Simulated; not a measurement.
# BaTiO3: rattled cells, part 2 of 2

The task, for BaTiO3: compute energies and forces of randomly disturbed cells.

DFT PBE, scalar-relativistic, plane waves, PAW.

### Step 7. Changed: pseudopotentials.kind nc

input.yaml reads:

```yaml
crystal:
  lattice:
    - [2.8357894958, 1.6665382556, 2.3792623633]
    - [-2.8175641034, 1.7303297966, 2.3123661126]
    - [0.0643577913, -3.3533031623, 2.3152525451]
  atoms:
    - { symbol: Ba, position: [-0.0539800196, 0.0322752065, 0.0466250342] }
    - { symbol: Ti, position: [0.5610414341, 0.5799287763, 0.5452059055] }
    - { symbol: O, position: [0.6109905521, 0.4156511255, 0.9417933549] }
    - { symbol: O, position: [0.4929953375, 0.9641147594, 0.5359048999] }
    - { symbol: O, position: [0.8676526958, 0.4867301322, 0.4091708053] }
basis:
  ecutwfc: 420
kpoints:
  mp_grid: { grid: [6, 6, 6] }
hamiltonian:
  xc: pbe
  pseudopotentials: { kind: nc }
scf:
  occupations: { method: gaussian, width: 0.05 }
output:
  forces: true
  eigenvalues: true
  stress: true
```

Started as:

```console
$ dft run input.yaml --threads 1 --pin off --max-ram 2560MiB --backend cpu --events-out ev --progress --plain --runs-dir out
```

Log (excerpt; [...] marks lines left out):

```text
Warning: basis.ecutwfc = 420 eV is below the records' recommended 1240 eV, and the density's cutoff is lower with it unless basis.ecutrho_ratio is high enough to keep the records' density cutoff: compare with a run at a higher cutoff
Warning: RAYON_NUM_THREADS=1 ignored (pool sized by the plan → 1); use --threads N
[...]
Pseudopotentials: kind: nc
Pseudopotential: Ba, nc, valence charge 10, recommended cutoff 770 eV (normal), Ba.nc.paw
Pseudopotential: Ti, nc, valence charge 12, recommended cutoff 1155 eV (normal), Ti.nc.paw
Pseudopotential: O, nc, valence charge 6, recommended cutoff 1240 eV (normal), O.nc.paw
Functional definition: PBE
[...]
Crystal: 5 atoms, lattice volume = 66.684 Å³
Basis set: ecut = 420 eV, 1309 PW (Γ), exchange–correlation on 60×54×60 points (8 copies of the dense FFT grid, shifted against one another)
Bands: 25, of which v1, the nominal top of the filled ones, is band 20 counted from 1 (19 counted from 0)
Symmetry: 1 space group operations
Space group: P1 (ITA 1), of the structure as read, at distance tolerance 4.1e-5 Å
k-points: 112 of 216 (time reversal used)
[...]
SCF iter   1: F=—  HF=-3723.529483 eV  |F-HF|=—  |Δ(HF+E_count)|=         —  Δρ=2.12e-1  dr2=1.25e1  ethr=3.10e-3  ⟨swp⟩=12.9  Hψ=22673  notcnv=0
[...]
SCF iter  10: F=-3719.835272 eV  HF=-3719.835272 eV  |F-HF|=2.32e-8  |Δ(HF+E_count)|=   1.03e-7  Δρ=1.16e-5  dr2=7.08e-8  ethr=2.50e-10  ⟨swp⟩=19.3  Hψ=21771  notcnv=0
[...]
SCF converged after 10 iterations
Free energy (F): -3719.835272 eV
[...]
E sigma→0 (E₀):  -3719.835272 eV
Fermi energy:    12.966349 eV
[...]
--- Forces (eV/Å), atoms counted from 1 ---
  atom   1  Ba     5.52248504     0.83236686    -0.23499271
  atom   2  Ti   -13.34831700   -18.56639510   -15.15402719
  atom   3  O     -4.64916027    -4.21109849     1.37858216
  atom   4  O    -10.79252385     5.31234444     4.89078189
  atom   5  O     23.26873203    16.63213099     9.11875220
[...]
--- Stress (GPa, compression-positive) ---
      128.604242      21.302328      -8.612184
       21.302328      73.955899       2.033228
       -8.612184       2.033228      48.142014
  P = ⅓ Tr σ = 83.5674 GPa (835.674 kbar)
--- Band table (eV; the first three rows and the last of 112) ---
[... band rows left out ...]
[...]
```

Wall time 27 s (1 thread of Arm Neoverse V2, shared host); peak memory 0.34 GiB.

| run | ending | energy change | pressure (GPa) | gap (eV) | force (eV/Å) | cycles | time |
| --- | --- | --- | --- | --- | --- | --- | --- |
| step 6 | converged | - | 67.8 | 3.66 | 24.33 | 8 | 18 s |
| variant | converged | not comparable | 83.6 | 3.86 | 30.02 | 10 | 27 s |

Total energies don't compare across a change of potentials; the pressure goes from 67.8 to 83.6 GPa, the gap on the mesh goes from 3.66 to 3.86 eV and the largest force goes from 24.33 to 30.02 eV/Å. The cutoff is far under what these potentials recommend, so these values carry a basis error that can be large. Cost: 10 SCF cycles against 8, 27 s against 18 s.

### Step 8. At rms move = 0.382 Å

input.yaml reads:

```yaml
crystal:
  lattice:
    - [2.6488935014, 1.4741888548, 2.1753099544]
    - [-3.1251924617, 1.8642662423, 2.4803991387]
    - [0.0996674468, -3.2557095954, 2.2698068245]
  atoms:
    - { symbol: Ba, position: [-0.0613838948, 0.080905418, 0.0060362662] }
    - { symbol: Ti, position: [0.5449315229, 0.5457076928, 0.5817827244] }
    - { symbol: O, position: [0.4400543489, 0.4149805123, 0.8877785163] }
    - { symbol: O, position: [0.5303213845, 0.9368607087, 0.4441921382] }
    - { symbol: O, position: [1.0247766384, 0.5002456682, 0.5589103548] }
basis:
  ecutwfc: 420
kpoints:
  mp_grid: { grid: [6, 6, 6] }
hamiltonian:
  xc: pbe
scf:
  occupations: { method: gaussian, width: 0.05 }
output:
  forces: true
  stress: true
  eigenvalues: true
```

Started as:

```console
$ dft run input.yaml --threads 1 --pin off --max-ram 2560MiB --backend cpu --events-out ev --progress --plain --runs-dir out
```

Log (excerpt; [...] marks lines left out):

```text
[...]
SCF converged after 7 iterations
Free energy (F): -10153.502894 eV
[...]
E sigma→0 (E₀):  -10153.502894 eV
Fermi energy:    12.020472 eV
[...]
--- Forces (eV/Å), atoms counted from 1 ---
  atom   1  Ba     2.70284730    -0.24764009    -0.03167305
  atom   2  Ti    -2.37214021    20.12011041    -5.96640026
  atom   3  O      2.67585878   -21.06760394     6.88855079
  atom   4  O     -2.41343149    -0.29709210     1.48350178
  atom   5  O     -0.59316161     1.49197925    -2.37383921
[...]
--- Stress (GPa, compression-positive) ---
       37.484846      -6.418861      12.213297
       -6.418860      93.163904      -3.622305
       12.213296      -3.622308      28.198359
  P = ⅓ Tr σ = 52.9490 GPa (529.490 kbar)
--- Band table (eV; the first three rows and the last of 112) ---
  k-point 0: bands = ["-44.9681", "-23.0030", "-21.0962", "-21.0945", "-14.7362", "-6.9522", "-6.0136", "-5.4464", "0.0403", "0.2549", "0.4230", "5.5750", "6.0600", "6.5190", "8.1297", "8.5973", "8.7109", "9.2724", "9.5005", "9.6669", "13.6785", "14.1692", "15.3526", "15.8087"]
[...]
```

Run time: 15 s. Hardware: 1 thread of Arm Neoverse V2, shared host; peak memory 0.41 GiB.

### Step 9. Changing settings: n_extra_bands 16, accuracy low, ecutwfc left out

input.yaml: that of step 8 with these lines changed.

```diff
@@ -11,4 +11,2 @@
     - { symbol: O, position: [1.0247766384, 0.5002456682, 0.5589103548] }
-basis:
-  ecutwfc: 420
 kpoints:
@@ -19,5 +17,7 @@
   occupations: { method: gaussian, width: 0.05 }
+  n_extra_bands: 16
 output:
   forces: true
+  eigenvalues: true
   stress: true
-  eigenvalues: true
+accuracy: low
```

Started as:

```console
$ dft run input.yaml --threads 1 --pin off --max-ram 2560MiB --backend cpu --events-out ev --progress --plain --runs-dir out
```

Log (excerpt; [...] marks lines left out):

```text
Warning: RAYON_NUM_THREADS=1 ignored (pool sized by the plan → 1); use --threads N
scf.n_extra_bands = 16 over 20 filled bands (N_el = 40.0): the run solves 36 bands
[...]
Pseudopotentials: kind: paw
Pseudopotential: Ba, paw, valence charge 10, recommended cutoff 420 eV (normal), Ba.paw
Pseudopotential: Ti, paw, valence charge 12, recommended cutoff 420 eV (normal), Ti.paw
Pseudopotential: O, paw, valence charge 6, recommended cutoff 420 eV (normal), O.paw
Functional definition: PBE
[...]
Crystal: 5 atoms, lattice volume = 65.151 Å³
Basis set: ecut = 420 eV, 1269 PW (Γ), exchange–correlation on 50×60×54 points (8 copies of the dense FFT grid, shifted against one another)
Bands: 36, of which v1, the nominal top of the filled ones, is band 20 counted from 1 (19 counted from 0)
Symmetry: 1 space group operations
Space group: P1 (ITA 1), of the structure as read, at distance tolerance 4.0e-5 Å
[...]
SCF iter   1: F=—  HF=-10153.513416 eV  |F-HF|=—  |Δ(HF+E_count)|=         —  Δρ=1.10e-2  dr2=6.24e-2  ethr=1.77e-3  ⟨swp⟩=6.7  Hψ=21704  notcnv=0  defer=498
[...]
SCF iter   7: F=-10153.502894 eV  HF=-10153.502894 eV  |F-HF|=4.37e-11  |Δ(HF+E_count)|=   1.01e-7  Δρ=4.40e-6  dr2=1.32e-8  ethr=2.50e-10  ⟨swp⟩=10.9  Hψ=25356  notcnv=0
[...]
SCF converged after 7 iterations
Free energy (F): -10153.502894 eV
[...]
E sigma→0 (E₀):  -10153.502894 eV
Fermi energy:    12.020514 eV
[...]
--- Forces (eV/Å), atoms counted from 1 ---
  atom   1  Ba     2.70285253    -0.24770731    -0.03169945
  atom   2  Ti    -2.37205491    20.12026990    -5.96646834
  atom   3  O      2.67582502   -21.06751198     6.88855261
  atom   4  O     -2.41343875    -0.29707757     1.48348957
  atom   5  O     -0.59317100     1.49196617    -2.37386172
[...]
--- Stress (GPa, compression-positive) ---
       37.485053      -6.418807      12.213502
       -6.418815      93.164597      -3.622198
       12.213506      -3.622209      28.198499
  P = ⅓ Tr σ = 52.9494 GPa (529.494 kbar)
--- Band table (eV; the first three rows and the last of 112) ---
[...]
```

It took 21 s on 1 thread of Arm Neoverse V2, shared host; peak memory 0.46 GiB.

| run | ending | energy change | pressure (GPa) | gap (eV) | force (eV/Å) | cycles | time |
| --- | --- | --- | --- | --- | --- | --- | --- |
| step 8 | converged | 0 | 52.9 | 3.07 | 22.33 | 7 | 15 s |
| variant | converged | 0.0 meV/atom | 52.9 | 3.07 | 22.33 | 7 | 21 s |

The changed input (band count and accuracy level) leaves the energy the same to the digits printed.

### Step 10. Point rms move = 0.087 Å

input.yaml reads:

```yaml
crystal:
  lattice:
    - [2.863070691, 1.6529946342, 2.356300394]
    - [-2.863070691, 1.6529946342, 2.356300394]
    - [0.0, -3.3059892684, 2.356300394]
  atoms:
    - { symbol: Ba, position: [0.0100685242, -0.0231623495, 0.0004497298] }
    - { symbol: Ti, position: [0.5219496221, 0.5445850334, 0.5059017941] }
    - { symbol: O, position: [0.4755758066, 0.4756452365, 0.9855200998] }
    - { symbol: O, position: [0.488585096, 0.98375213, 0.4979125261] }
    - { symbol: O, position: [0.982520951, 0.4978799497, 0.4889158502] }
basis:
  ecutwfc: 420
kpoints:
  mp_grid: { grid: [6, 6, 6] }
hamiltonian:
  xc: pbe
scf:
  occupations: { method: gaussian, width: 0.05 }
output:
  forces: true
  stress: true
  eigenvalues: true
```

Started as:

```console
$ dft run input.yaml --threads 1 --pin off --max-ram 2560MiB --backend cpu --events-out ev --progress --plain --runs-dir out
```

Log (excerpt; [...] marks lines left out):

```text
Warning: RAYON_NUM_THREADS=1 ignored (pool sized by the plan → 1); use --threads N
[...]
Pseudopotentials: kind: paw
Pseudopotential: Ba, paw, valence charge 10, recommended cutoff 420 eV (normal), Ba.paw
Pseudopotential: Ti, paw, valence charge 12, recommended cutoff 420 eV (normal), Ti.paw
Pseudopotential: O, paw, valence charge 6, recommended cutoff 420 eV (normal), O.paw
Functional definition: PBE
[...]
Crystal: 5 atoms, lattice volume = 66.909 Å³
Basis set: ecut = 420 eV, 1333 PW (Γ), exchange–correlation on 60×60×60 points (8 copies of the dense FFT grid, shifted against one another)
Bands: 25, of which v1, the nominal top of the filled ones, is band 20 counted from 1 (19 counted from 0)
Symmetry: 1 space group operations
Space group: P1 (ITA 1), of the structure as read, at distance tolerance 4.1e-5 Å
k-points: 112 of 216 (time reversal used)
[...]
SCF iter   1: F=—  HF=-10159.465831 eV  |F-HF|=—  |Δ(HF+E_count)|=         —  Δρ=1.43e-3  dr2=8.16e-4  ethr=1.77e-3  ⟨swp⟩=6.1  Hψ=13983  notcnv=0
[...]
SCF iter   6: F=-10159.466608 eV  HF=-10159.466608 eV  |F-HF|=9.95e-10  |Δ(HF+E_count)|=   2.47e-8  Δρ=3.39e-6  dr2=7.37e-9  ethr=2.50e-10  ⟨swp⟩=4.9  Hψ=10344  notcnv=0
[...]
SCF converged after 6 iterations
Free energy (F): -10159.466608 eV
[...]
E sigma→0 (E₀):  -10159.466608 eV
Fermi energy:    10.926009 eV
[...]
--- Forces (eV/Å), atoms counted from 1 ---
  atom   1  Ba    -0.68467643     0.37441625     0.45660379
  atom   2  Ti     1.07008413    -0.86377343    -0.85149099
  atom   3  O     -0.10982264     0.41932350     0.48394553
  atom   4  O      0.02494774     0.18548940     0.02840905
  atom   5  O     -0.30054654    -0.11545420    -0.11747604
[...]
--- Stress (GPa, compression-positive) ---
        1.895316      -0.922689      -1.349822
       -0.922689      -0.595554       2.236965
       -1.349821       2.236965       0.480234
  P = ⅓ Tr σ = 0.5933 GPa (5.933 kbar)
--- Band table (eV; the first three rows and the last of 112) ---
[... band rows left out ...]
[...]
```

Run time: 14 s. Hardware: 1 thread of Arm Neoverse V2, shared host; peak memory 0.42 GiB.

### Step 11. All points together

The scan, with free energies counted from the undisturbed cell:

| rms move (Å) | ΔE (meV/atom) | largest force (eV/Å) | shortest distance (Å) | pressure (GPa) | gap on the mesh (eV) |
| --- | --- | --- | --- | --- | --- |
| 0.000 | 0.0 | 0.00 | 1.87 | 0.0 | 2.63 |
| 0.066 | 17.1 | 0.85 | 1.81 | 2.9 | 2.31 |
| 0.087 | 33.2 | 1.62 | 1.79 | 0.6 | 2.34 |
| 0.200 | 290.6 | 2.20 | 1.91 | 18.1 | 1.62 |
| 0.382 | 1225.9 | 22.33 | 1.41 | 52.9 | 3.07 |
| 0.424 | 1622.2 | 24.33 | 1.40 | 67.8 | 3.66 |

### Step 12. Summary of results

What follows sums up all 2 parts.

```
                                                                          quantity                                                                                              value
                                                                    costliest cell                                                          1622.2 meV/atom at an rms move of 0.424 Å
                       step 5, run with eigensolver.kind davidson (against step 4)                                                                                       0.0 meV/atom
                        step 7, run with pseudopotentials.kind nc (against step 6)  converged; the pressure goes from 67.8 to 83.6 GPa; the gap on the mesh goes from 3.66 to 3.86 eV
step 9, run with n_extra_bands 16, accuracy low, ecutwfc left out (against step 8)                                                                                       0.0 meV/atom
```

**Reading.** The cost runs from 17.1 to 1622.2 meV/atom. Energy over the square of the rms move lies between 3.9 and 9.0 eV/Å² per atom; a harmonic solid under isotropic random moves would keep it roughly constant, while strain and close contacts change it. The gap on the mesh stays between 1.62 and 3.66 eV. Where forces pass 15 eV/Å atoms stand far too close, the PAW spheres overlap strongly and those numbers are rough.
